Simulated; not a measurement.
# KSiRu: a trial structure relaxed, part 2 of 3

Aim: relax a trial structure of KSiRu and see where it ends.

DFT PBE, scalar-relativistic, plane waves, PAW.

### Step 3. A loose first relaxation

input.yaml reads:

```yaml
crystal:
  lattice:
    - [4.96073314, 0.0, 0.0]
    - [0.0, 4.96073314, 0.0]
    - [0.0, 0.0, 17.0]
  atoms:
    - { symbol: K, position: [0.0, 0.0, 0.51235294] }
    - { symbol: Si, position: [0.5, 0.5, 0.571811] }
    - { symbol: Ru, position: [0.5, 0.5, 0.428189] }
  periodic: [true, true, false]
basis:
  ecutwfc: 420
kpoints:
  mp_grid: { grid: [4, 4, 1] }
hamiltonian:
  xc: pbe
scf:
  occupations: { method: gaussian, width: 0.1 }
  lower_state_search: "off"
output:
  forces: true
  stress: true
  eigenvalues: true
relax:
  adjacent_minimum: "off"
  f_tol: 0.04
  max_steps: 70
  cell: { stress_2d_tol: 0.16 }
```

Started as:

```bash
dft run input.yaml --threads 1 --pin off --max-ram 2048MiB --backend cpu --events-out ev --progress --plain --runs-dir out
```

Standard output:

```text
Warning: crystal.periodic: the lattice vector that does not repeat stood 0.000° off the slab's normal, 17.000 Å along it as the deck builds it. The run solves the slab on a vector along the normal, 28.683 Å long, with every atom where it was (on the deck's vector they left 14.56 Å outside them, and the widest stretch free of ions among them is 1.43 Å). A fractional position that the run reports is one of the run's cell, which starts as this one, and not of the deck's: it goes into a deck with that cell's vectors. The slab on that cell runs as it stands in a deck that lists each atom with its symbol and moment, types crystal.periodic and leaves out crystal.checkpoint, crystal.saddle_side, crystal.structure_sha256, crystal.space_group, crystal.setting, crystal.reduce_to_primitive, crystal.supercell, crystal.defects and each atom's wyckoff. Where those keys changed the vectors of the plane, lay the indices of each lattice_plane and lattice_line anew on these rows. Along the normal they count this vector already. An outside_sphere can name other atoms there (type this run's as sites). In the order of the run's atom list the slab is: crystal.lattice: [[4.96073314, 0.0, 0.0], [0.0, 4.96073314, 0.0], [0.0, 0.0, 28.683148]]; position: [0.0, 0.0, 0.303662623781741]; position: [0.49999999999999994, 0.49999999999999994, 0.33890237570855186]; position: [0.49999999999999994, 0.49999999999999994, 0.2537801290151276];
Warning: RAYON_NUM_THREADS=1 ignored (pool sized by the plan → 1); use --threads N
crystal.periodic: the lattice vector that does not repeat stood 0.000° off the slab's normal, 17.000 Å along it as the deck builds it. The run solves the slab on a vector along the normal, 28.683 Å long, with every atom where it was (on the deck's vector they left 14.56 Å outside them, and the widest stretch free of ions among them is 1.43 Å). A fractional position that the run reports is one of the run's cell, which starts as this one, and not of the deck's: it goes into a deck with that cell's vectors. The slab on that cell runs as it stands in a deck that lists each atom with its symbol and moment, types crystal.periodic and leaves out crystal.checkpoint, crystal.saddle_side, crystal.structure_sha256, crystal.space_group, crystal.setting, crystal.reduce_to_primitive, crystal.supercell, crystal.defects and each atom's wyckoff. Where those keys changed the vectors of the plane, lay the indices of each lattice_plane and lattice_line anew on these rows. Along the normal they count this vector already. An outside_sphere can name other atoms there (type this run's as sites). In the order of the run's atom list the slab is: crystal.lattice: [[4.96073314, 0.0, 0.0], [0.0, 4.96073314, 0.0], [0.0, 0.0, 28.683148]]; position: [0.0, 0.0, 0.303662623781741]; position: [0.49999999999999994, 0.49999999999999994, 0.33890237570855186]; position: [0.49999999999999994, 0.49999999999999994, 0.2537801290151276];
Engine: dft, aarch64-unknown-linux-gnu
Pseudopotentials: kind: paw
Pseudopotential: K, paw, valence charge 9, recommended cutoff 420 eV (normal), K.paw
Pseudopotential: Si, paw, valence charge 4, recommended cutoff 420 eV (normal), Si.paw
Pseudopotential: Ru, paw, valence charge 16, recommended cutoff 420 eV (normal), Ru.paw
Functional definition: PBE
  parameter kappa = 0.804
  parameter beta = 0.06672455060314922
  exchange = pbe_x(kappa = kappa, mu = beta*pi^2/3)
  correlation = pbe_c(beta = beta)
Crystal: 3 atoms, lattice volume = 705.860 Å³
Basis set: ecut = 420 eV, 13891 PW (Γ), exchange–correlation on 72×72×384 points (8 copies of the dense FFT grid, shifted against one another)
Bands: 19, of which v1, the nominal top of the filled ones, is band 15 counted from 1 (14 counted from 0)
Symmetry: 8 space group operations
Space group: P4mm (ITA 99), of the structure as read, at distance tolerance 8.9e-5 Å
k-points: 6 of 16
Non-local potential: K, projectors of the file, l = 0: 3, l = 1: 2, l = 2: 2
Non-local potential: Si, projectors of the file, l = 0: 2, l = 1: 2, l = 2: 2
Non-local potential: Ru, projectors of the file, l = 0: 3, l = 1: 2, l = 2: 2, l = 3: 1
PAW form: soft (Blöchl's): semilocal exchange-correlation on the pseudo side does not see the compensation charge
PAW one-centre angular grid: K, 110 points (default); XC on 64 Gauss nodes
PAW one-centre angular grid: Si, 110 points (default); XC on 64 Gauss nodes
PAW one-centre angular grid: Ru, 590 points (default); XC on 64 Gauss nodes
Initial density: superposition of atomic densities (neutral atoms: chi_scale 0, normalization atom), corrected by the library's trained network
Initial wavefunctions: pseudopotential atomic-orbital guess
Functional: x = pbe(κ = 0.804, μ = 0.2195149727645171), c = pbe(β = 0.06672455060314922)
SCF iter   1: F=—  HF=-8046.518495 eV  |F-HF|=—  |Δ(HF+E_count)|=         —  Δρ=4.12e-3  dr2=1.58e-1  ethr=1.77e-3  ⟨swp⟩=8.8  Hψ=749  notcnv=0
preconditioner: auto → LDOS  [insulator: Δε(μ)=0.155 eV  Ē_g=3.105 eV  σ=0.100 eV  W_gap=0.71  n_scr=50 (ndim 8)  ℏωp=5.0 eV  f_vac=0.768  D(μ)=2.63/eV (n_scr^D=6)  ε∞_Penn≈3.6  β→1.0]
SCF iter   2: F=—  HF=-8046.556477 eV  |F-HF|=—  |Δ(HF+E_count)|=   3.80e-2  Δρ=5.41e-3  dr2=1.17e0  ethr=5.44e-4  ⟨swp⟩=3.0  Hψ=231  notcnv=0  recentre
SCF iter   3: F=—  HF=-8046.512742 eV  |F-HF|=—  |Δ(HF+E_count)|=   4.37e-2  Δρ=2.07e-3  dr2=9.12e-2  ethr=5.44e-4  ⟨swp⟩=2.8  Hψ=178  notcnv=0
SCF iter   4: F=—  HF=-8046.510125 eV  |F-HF|=—  |Δ(HF+E_count)|=   2.62e-3  Δρ=4.51e-4  dr2=2.35e-3  ethr=3.14e-4  ⟨swp⟩=1.3  Hψ=164  notcnv=0
SCF iter   5: F=—  HF=-8046.510162 eV  |F-HF|=—  |Δ(HF+E_count)|=   3.67e-5  Δρ=1.63e-4  dr2=2.94e-4  ethr=8.09e-6  ⟨swp⟩=2.2  Hψ=141  notcnv=0
SCF iter   6: F=—  HF=-8046.510343 eV  |F-HF|=—  |Δ(HF+E_count)|=   1.81e-4  Δρ=7.28e-5  dr2=4.25e-5  ethr=1.01e-6  ⟨swp⟩=2.2  Hψ=168  notcnv=0
SCF iter   7: F=—  HF=-8046.510502 eV  |F-HF|=—  |Δ(HF+E_count)|=   1.59e-4  Δρ=1.70e-5  dr2=2.52e-6  ethr=1.47e-7  ⟨swp⟩=2.0  Hψ=169  notcnv=0
SCF iter   8: F=—  HF=-8046.510505 eV  |F-HF|=—  |Δ(HF+E_count)|=   3.11e-6  Δρ=4.86e-6  dr2=2.18e-7  ethr=8.69e-9  ⟨swp⟩=2.3  Hψ=178  notcnv=0
SCF iter   9: F=-8046.510505 eV  HF=-8046.510505 eV  |F-HF|=3.21e-8  |Δ(HF+E_count)|=   4.37e-7  Δρ=2.32e-6  dr2=3.96e-8  ethr=3.45e-10  ⟨swp⟩=8.5  Hψ=596  notcnv=0
SCF 1 converged in 9 iterations: F = -8046.510505 eV  dr2 = 3.96e-8
relax step   1: F+E_penalty+E_count = -8046.51050529 eV  Δ(F+E_penalty+E_count) = +0.000e0 eV  max|allowed force component| = 3.886e0 eV/Å  Δτ_max = 0.0000 Å  P = -1.117 N/m  Ω = 705.860 Å³  fix = [c, alpha, beta]  reactions: c +0.000 N/m  (9 SCF iters, dr2 threshold 1.00e-7 eV, accepted)
Crystal: 3 atoms, lattice volume = 702.912 Å³
Basis set: ecut = 420 eV, 13771 PW (Γ), exchange–correlation on 72×72×384 points (8 copies of the dense FFT grid, shifted against one another)
Initial density: handed on by an earlier stage of this run
Initial wavefunctions: those handed on with the density
iter 1 solved again at ethr=2.16e-3 eV; its pass at ethr=3.10e-3 eV (dr2=6.27e-1 eV) is discarded
SCF iter   1: F=—  HF=-8047.530061 eV  |F-HF|=—  |Δ(HF+E_count)|=         —  Δρ=1.21e-2  dr2=5.78e-1  ethr=2.16e-3  ⟨swp⟩=1.0  Hψ=777  notcnv=0
preconditioner: auto → LDOS  [insulator: Δε(μ)=0.160 eV  Ē_g=3.803 eV  σ=0.100 eV  W_gap=0.65  n_scr=50 (ndim 8)  ℏωp=5.0 eV  f_vac=0.782  D(μ)=1.97/eV (n_scr^D=6)  ε∞_Penn≈2.8  β→1.0]
SCF iter   2: F=—  HF=-8047.676201 eV  |F-HF|=—  |Δ(HF+E_count)|=   1.46e-1  Δρ=1.14e-2  dr2=3.16e0  ethr=1.99e-3  ⟨swp⟩=3.8  Hψ=277  notcnv=0  recentre
SCF iter   3: F=—  HF=-8047.409374 eV  |F-HF|=—  |Δ(HF+E_count)|=   2.67e-1  Δρ=4.94e-3  dr2=2.41e-1  ethr=1.99e-3  ⟨swp⟩=3.0  Hψ=248  notcnv=0  defer=1
SCF iter   4: F=—  HF=-8047.392396 eV  |F-HF|=—  |Δ(HF+E_count)|=   1.70e-2  Δρ=8.40e-4  dr2=6.70e-3  ethr=8.30e-4  ⟨swp⟩=2.0  Hψ=163  notcnv=0  defer=1
SCF iter   5: F=—  HF=-8047.391985 eV  |F-HF|=—  |Δ(HF+E_count)|=   4.12e-4  Δρ=1.99e-4  dr2=3.46e-4  ethr=2.31e-5  ⟨swp⟩=2.2  Hψ=159  notcnv=0  defer=1
SCF iter   6: F=—  HF=-8047.392232 eV  |F-HF|=—  |Δ(HF+E_count)|=   2.47e-4  Δρ=5.73e-5  dr2=3.28e-5  ethr=1.19e-6  ⟨swp⟩=2.0  Hψ=190  notcnv=0  defer=1
SCF iter   7: F=—  HF=-8047.392422 eV  |F-HF|=—  |Δ(HF+E_count)|=   1.91e-4  Δρ=2.12e-5  dr2=4.25e-6  ethr=1.13e-7  ⟨swp⟩=2.2  Hψ=155  notcnv=0  defer=1
iter 8 did not close the SCF: its close was put off until two iterations running show no level that it waits for move by more than its bar (scf_convergence_deferred on its scf_iter line)
SCF iter   8: F=-8047.392431 eV  HF=-8047.392431 eV  |F-HF|=1.11e-7  |Δ(HF+E_count)|=   8.04e-6  Δρ=3.52e-6  dr2=9.86e-8  ethr=1.03e-9  ⟨swp⟩=8.7  Hψ=710  notcnv=0
iter 9 did not close the SCF: its close was put off until two iterations running show no level that it waits for move by more than its bar (scf_convergence_deferred on its scf_iter line)
SCF iter   9: F=-8047.392431 eV  HF=-8047.392431 eV  |F-HF|=2.33e-8  |Δ(HF+E_count)|=   1.23e-7  Δρ=9.94e-7  dr2=6.08e-9  ethr=3.40e-10  ⟨swp⟩=3.0  Hψ=391  notcnv=0
SCF iter  10: F=-8047.392431 eV  HF=-8047.392431 eV  |F-HF|=4.29e-9  |Δ(HF+E_count)|=   1.98e-8  Δρ=4.45e-7  dr2=2.57e-9  ethr=2.10e-11  ⟨swp⟩=1.2  Hψ=320  notcnv=0
SCF 2 converged in 10 iterations: F = -8047.392431 eV  dr2 = 2.57e-9
relax step   2: F+E_penalty+E_count = -8047.39243068 eV  Δ(F+E_penalty+E_count) = -8.819e-1 eV  max|allowed force component| = 2.360e-1 eV/Å  Δτ_max = 0.1949 Å  P = -1.004 N/m  Ω = 702.912 Å³  energy of the carried Pulay correction = +2.742e-5 eV  fix = [c, alpha, beta]  reactions: c -0.000 N/m  (10 SCF iters, dr2 threshold 3.00e-7 eV, accepted)
Crystal: 3 atoms, lattice volume = 684.311 Å³
Basis set: ecut = 420 eV, 13395 PW (Γ), exchange–correlation on 72×72×384 points (8 copies of the dense FFT grid, shifted against one another)
iter 1 solved again at ethr=9.14e-4 eV; its pass at ethr=3.10e-3 eV (dr2=2.65e-1 eV) is discarded
SCF iter   1: F=—  HF=-8047.488251 eV  |F-HF|=—  |Δ(HF+E_count)|=         —  Δρ=5.10e-3  dr2=2.64e-1  ethr=9.14e-4  ⟨swp⟩=1.5  Hψ=792  notcnv=0
preconditioner: auto → LDOS  [insulator: Δε(μ)=0.210 eV  Ē_g=3.662 eV  σ=0.100 eV  W_gap=0.80  n_scr=50 (ndim 8)  ℏωp=5.1 eV  f_vac=0.781  D(μ)=1.32/eV (n_scr^D=4)  ε∞_Penn≈3.0  β→1.0]
SCF iter   2: F=—  HF=-8047.563653 eV  |F-HF|=—  |Δ(HF+E_count)|=   7.54e-2  Δρ=8.25e-3  dr2=1.52e0  ethr=9.11e-4  ⟨swp⟩=3.3  Hψ=223  notcnv=0  recentre
SCF iter   3: F=—  HF=-8047.471073 eV  |F-HF|=—  |Δ(HF+E_count)|=   9.26e-2  Δρ=2.37e-3  dr2=6.77e-2  ethr=9.11e-4  ⟨swp⟩=2.8  Hψ=250  notcnv=0  defer=1
SCF iter   4: F=—  HF=-8047.466296 eV  |F-HF|=—  |Δ(HF+E_count)|=   4.78e-3  Δρ=1.53e-4  dr2=1.00e-4  ethr=2.33e-4  ⟨swp⟩=1.8  Hψ=137  notcnv=0  defer=1
SCF iter   5: F=—  HF=-8047.466147 eV  |F-HF|=—  |Δ(HF+E_count)|=   1.50e-4  Δρ=9.66e-5  dr2=1.59e-4  ethr=3.46e-7  ⟨swp⟩=3.0  Hψ=237  notcnv=0  defer=1
SCF iter   6: F=—  HF=-8047.466154 eV  |F-HF|=—  |Δ(HF+E_count)|=   7.38e-6  Δρ=2.55e-5  dr2=9.14e-6  ethr=3.46e-7  ⟨swp⟩=1.0  Hψ=113  notcnv=0  defer=1
SCF iter   7: F=-8047.466161 eV  HF=-8047.466160 eV  |F-HF|=1.03e-6  |Δ(HF+E_count)|=   5.85e-6  Δρ=5.83e-6  dr2=2.86e-7  ethr=1.03e-9  ⟨swp⟩=10.0  Hψ=730  notcnv=0
SCF 3 converged in 7 iterations: F = -8047.466161 eV  dr2 = 2.86e-7
relax step   3: F+E_penalty+E_count = -8047.46616101 eV  Δ(F+E_penalty+E_count) = -7.373e-2 eV  max|allowed force component| = 1.422e-1 eV/Å  Δτ_max = 0.1228 Å  P = -0.899 N/m  Ω = 684.311 Å³  energy of the carried Pulay correction = +2.031e-4 eV  fix = [c, alpha, beta]  reactions: c -0.000 N/m  (7 SCF iters, dr2 threshold 3.00e-7 eV, accepted)
[... 13 lines left out ...]
relax step   4: F+E_penalty+E_count = -8047.55116237 eV  Δ(F+E_penalty+E_count) = -8.500e-2 eV  max|allowed force component| = 3.043e-2 eV/Å  Δτ_max = 0.1940 Å  P = -0.583 N/m  Ω = 644.189 Å³  energy of the carried Pulay correction = +5.986e-4 eV  fix = [c, alpha, beta]  reactions: c -0.000 N/m  (8 SCF iters, dr2 threshold 3.00e-7 eV, accepted)
[... 12 lines left out ...]
relax step   5: F+E_penalty+E_count = -8047.57408401 eV  Δ(F+E_penalty+E_count) = -2.292e-2 eV  max|allowed force component| = 1.005e-1 eV/Å  Δτ_max = 0.0928 Å  P = -0.213 N/m  Ω = 611.055 Å³  energy of the carried Pulay correction = +9.435e-4 eV  fix = [c, alpha, beta]  reactions: c -0.000 N/m  (7 SCF iters, dr2 threshold 3.00e-7 eV, accepted)
[... 11 lines left out ...]
relax step   6: F+E_penalty+E_count = -8047.58018162 eV  Δ(F+E_penalty+E_count) = -6.098e-3 eV  max|allowed force component| = 9.575e-2 eV/Å  Δτ_max = 0.0268 Å  P = -0.120 N/m  Ω = 603.046 Å³  energy of the carried Pulay correction = +1.030e-3 eV  fix = [c, alpha, beta]  reactions: c -0.000 N/m  (6 SCF iters, dr2 threshold 3.00e-7 eV, accepted)
[... 13 lines left out ...]
relax step   7: F+E_penalty+E_count = -8047.58679816 eV  Δ(F+E_penalty+E_count) = -6.617e-3 eV  max|allowed force component| = 1.389e-1 eV/Å  Δτ_max = 0.1160 Å  P = +0.071 N/m  Ω = 588.365 Å³  energy of the carried Pulay correction = +1.190e-3 eV  fix = [c, alpha, beta]  reactions: c +0.000 N/m  (7 SCF iters, dr2 threshold 3.00e-7 eV, accepted)
[... 10 lines left out ...]
relax step   8: F+E_penalty+E_count = -8047.58749855 eV  Δ(F+E_penalty+E_count) = -7.004e-4 eV  max|allowed force component| = 1.490e-2 eV/Å  Δτ_max = 0.0048 Å  P = +0.006 N/m  Ω = 592.266 Å³  energy of the carried Pulay correction = +1.147e-3 eV  fix = [c, alpha, beta]  reactions: c +0.000 N/m  (5 SCF iters, dr2 threshold 3.00e-7 eV, accepted)
Basis set: ecut = 420 eV, 11583 PW (Γ), exchange–correlation on 64×64×384 points (8 copies of the dense FFT grid, shifted against one another)
Initial wavefunctions: pseudopotential atomic-orbital guess (no wavefunctions were taken with the density)
iter 1 solved again at ethr=2.67e-6 eV; its pass at ethr=3.10e-3 eV (dr2=7.73e-4 eV) is discarded
SCF iter   1: F=—  HF=-8047.585803 eV  |F-HF|=—  |Δ(HF+E_count)|=         —  Δρ=9.04e-5  dr2=7.22e-6  ethr=2.67e-6  ⟨swp⟩=4.2  Hψ=1139  notcnv=0
eigensolver tolerance schedule: the retry pair's looser diagonalisation over-reported the residual by 106.11 of it (diagonalisation noise at 0.10 of the residual, at the tolerance the schedule requests for it); recorded, not acted on — ethr = c·dr2/N_el stays at c = 1.0e-1
preconditioner: auto → LDOS  [insulator: Δε(μ)=0.261 eV  Ē_g=7.412 eV  σ=0.100 eV  W_gap=0.92  n_scr=50 (ndim 8)  ℏωp=6.7 eV  f_vac=0.778  D(μ)=0.88/eV (n_scr^D=4)  ε∞_Penn≈1.8  β→1.0]
SCF iter   2: F=—  HF=-8047.585922 eV  |F-HF|=—  |Δ(HF+E_count)|=   1.19e-4  Δρ=2.78e-5  dr2=6.51e-6  ethr=2.49e-8  ⟨swp⟩=2.8  Hψ=227  notcnv=0
SCF iter   3: F=—  HF=-8047.585925 eV  |F-HF|=—  |Δ(HF+E_count)|=   3.69e-6  Δρ=1.98e-5  dr2=8.26e-6  ethr=2.25e-8  ⟨swp⟩=2.3  Hψ=176  notcnv=0
SCF iter   4: F=—  HF=-8047.585924 eV  |F-HF|=—  |Δ(HF+E_count)|=   1.90e-6  Δρ=8.80e-6  dr2=1.03e-6  ethr=2.25e-8  ⟨swp⟩=1.0  Hψ=114  notcnv=0
SCF iter   5: F=—  HF=-8047.586054 eV  |F-HF|=—  |Δ(HF+E_count)|=   1.31e-4  Δρ=2.26e-6  dr2=6.21e-8  ethr=3.54e-9  ⟨swp⟩=1.5  Hψ=125  notcnv=0
SCF iter   6: F=—  HF=-8047.586054 eV  |F-HF|=—  |Δ(HF+E_count)|=   8.95e-9  Δρ=4.53e-7  dr2=1.17e-9  ethr=2.14e-10  ⟨swp⟩=3.0  Hψ=185  notcnv=0
SCF iter   7: F=-8047.586054 eV  HF=-8047.586054 eV  |F-HF|=5.97e-10  |Δ(HF+E_count)|=   2.08e-9  Δρ=1.17e-7  dr2=1.09e-10  ethr=1.00e-12  ⟨swp⟩=9.0  Hψ=698  notcnv=0
SCF 9 converged in 7 iterations: F = -8047.586054 eV  dr2 = 1.09e-10
relax step   9: F+E_penalty+E_count = -8047.58605427 eV  Δ(F+E_penalty+E_count) = +1.444e-3 eV  max|allowed force component| = 1.447e-2 eV/Å  Δτ_max = 0.0000 Å  P = +0.006 N/m  Ω = 592.266 Å³  fix = [c, alpha, beta]  reactions: c +0.000 N/m  stress off target by 6.36e-3 N/m on what of the cell is left free  SCF on the basis re-selected at this cell (its energy is not comparable with the rows above)  (7 SCF iters)
basis re-selected at this cell: Δ(F+E_penalty+E_count) = +1.444e-3 eV, ΔP = +0.001 N/m vs the last step (what re-selecting the basis moved, of the pressure what is left beyond the Pulay correction that the steps carried, after the strain that the cell walked since its last selection, with what the two solves' SCF thresholds leave and, on support functions, any second-order correction that the steps lacked; it is no measure of the basis error at this ecutwfc). The dense FFT grid was sized anew with the basis: this SCF ran on 32×32×192 points, the steps before it on 36×36×192, so part of this shift can come from that change (see relax.cell in the input reference). This SCF's stress stands 6.36e-3 N/m from its target on what of the cell is left free (relax.cell.stress_2d_tol is 1.60e-1 N/m) and its largest allowed force component is 1.45e-2 eV/Å (relax.f_tol is 4.00e-2 eV/Å): within both
SCF converged after 7 iterations
Free energy (F): -8047.586054 eV
Harris-Foulkes:  -8047.586054 eV  (|F-HF|=5.97e-10)
Internal energy: -8047.581665 eV  (E = F + TS)
E sigma→0 (E₀):  -8047.583860 eV
Entropy (-TS):   -0.004389 eV (-1.463 meV/atom)
Fermi energy:    -3.948981 eV
--- Per-component energies (eV) ---
  E_band       = -672.082829
  E_kinetic    = 809.406386
  E_local      = -25843.789347  (includes V_loc(G=0)·N_el)
  E_nonlocal   = 388.838110
  E_hartree    = 12337.042216
  E_xc         = -376.060296
  E_vxc        = -443.790870  (∫ρ·V_xc dr)
  E_paw        = -4757.542648  (= ΣΔE_a)
  E_vpaw       = -256.831612  (= ΣTr[D̂ρ^β])
  E_aug_tail   = -0.000167  (compensation charges beyond the density's cutoff)
  E_ewald      = 9394.524082
  E_smearing   = -0.004389  (= −TS)
  E_closure    = 0.000000  (closes the sum)
  Σ components = -8047.586054   (vs F -8047.586054, Δ=0.00e0)
--- Forces (eV/Å), atoms counted from 1 ---
  atom   1  K      0.00000000    -0.00000000    -0.00381613
  atom   2  Si     0.00000000     0.00000000    -0.01064597
  atom   3  Ru     0.00000000    -0.00000000     0.01447031
  max |Σ_I F_I| component: 8.21e-6 eV/Å
--- 2D stress c σ (N/m, compression-positive) ---
        0.006365       0.000000      -0.000000
        0.000000       0.006365      -0.000000
       -0.000000      -0.000000       0.000000
  P = ½ c Tr σ = 0.0064 N/m
--- Band table (eV; the first three rows and the last of 6) ---
  k-point 0: bands = ["-75.2619", "-45.8323", "-45.1043", "-45.1043", "-33.8614", "-17.4731", "-17.3460", "-17.3460", "-10.9027", "-5.7440", "-5.4515", "-5.4515", "-5.1867", "-4.6506", "-4.1786", "-2.5258", "-2.0644", "-2.0644", "-0.3563"]
  k-point 1: bands = ["-75.2619", "-45.8322", "-45.1047", "-45.1042", "-33.8599", "-17.4674", "-17.3896", "-17.3453", "-10.7591", "-5.8799", "-5.5916", "-5.4829", "-4.8109", "-4.4184", "-4.1341", "-2.9672", "-2.1015", "-2.0340", "-0.1274"]
  k-point 2: bands = ["-75.2619", "-45.8322", "-45.1051", "-45.1042", "-33.8584", "-17.4617", "-17.4323", "-17.3446", "-10.6037", "-6.1474", "-5.5666", "-5.5087", "-4.5454", "-4.0991", "-3.8073", "-3.5529", "-2.0145", "-1.6077", "-1.4506"]
  k-point 5: bands = ["-75.2619", "-45.8322", "-45.1050", "-45.1050", "-33.8565", "-17.4554", "-17.4067", "-17.4067", "-10.4857", "-5.8908", "-5.8908", "-5.4307", "-4.3996", "-3.8383", "-3.4303", "-3.2867", "-3.2867", "-0.8220", "-0.8220"]
--- Relaxed structure (8 steps of the walk, 8 accepted, 1 SCFs on fresh bases) ---
  F+E_penalty+E_count = -8047.58605427 eV   max|allowed force component| = 1.447e-2 eV/Å   (the final SCF, on the basis selected at the relaxed cell)
  cell:  # Å, volume = 592.2659 Å³
    - [4.544069402520349, 2.1460680965176297e-34, 2.010665604319319e-128]
    - [2.1460680965176297e-34, 4.544069402520349, 0.0]
    - [1.162574512266557e-127, 0.0, 28.683148]
  atoms:
    - { symbol: K, position: [6.049994517551176e-34, 3.5410476933541385e-163, 0.29306057137001346] }
    - { symbol: Si, position: [0.49999999999999994, 0.49999999999999994, 0.33816671489712935] }
    - { symbol: Ru, position: [0.49999999999999994, 0.49999999999999994, 0.2651178422382777] }
```

Wall time 82 s (1 thread of Arm Neoverse V1, shared host); peak memory 0.66 GiB.

Step by step:

| step | energy from step 1 (eV/cell) | largest force component (eV/Å) | area (Å²) |
| --- | --- | --- | --- |
| 1 | 0.0000 | 3.8856 | 24.609 |
| 2 | -0.8819 | 0.2360 | 24.506 |
| 3 | -0.9557 | 0.1422 | 23.858 |
| 4 | -1.0407 | 0.0304 | 22.459 |
| 5 | -1.0636 | 0.1005 | 21.304 |
| 6 | -1.0697 | 0.0957 | 21.024 |
| 7 | -1.0763 | 0.1389 | 20.513 |
| 8 | -1.0770 | 0.0149 | 20.649 |
| 9 | -1.0755 | 0.0145 | 20.649 |

Step 1 is the start. The plane-wave basis is chosen anew at step 9, where the geometry repeats and the energy can jump. The program itself set the box along c to 28.7 Å, to cut off the images.

|  | before | after |
| --- | --- | --- |
| a (Å) | 4.961 | 4.544 |
| b (Å) | 4.961 | 4.544 |
| γ (°) | 90.0 | 90.0 |
| area (Å²/atom) | 8.20 | 6.88 |
| thickness between outermost nuclei (Å) | 2.44 | 2.10 |
| shortest distance (Å) | 2.442 | 2.095 |
| layer group | p4mm (No. 55) | p4mm (No. 55) |

(Continued in part 3 of 3.)
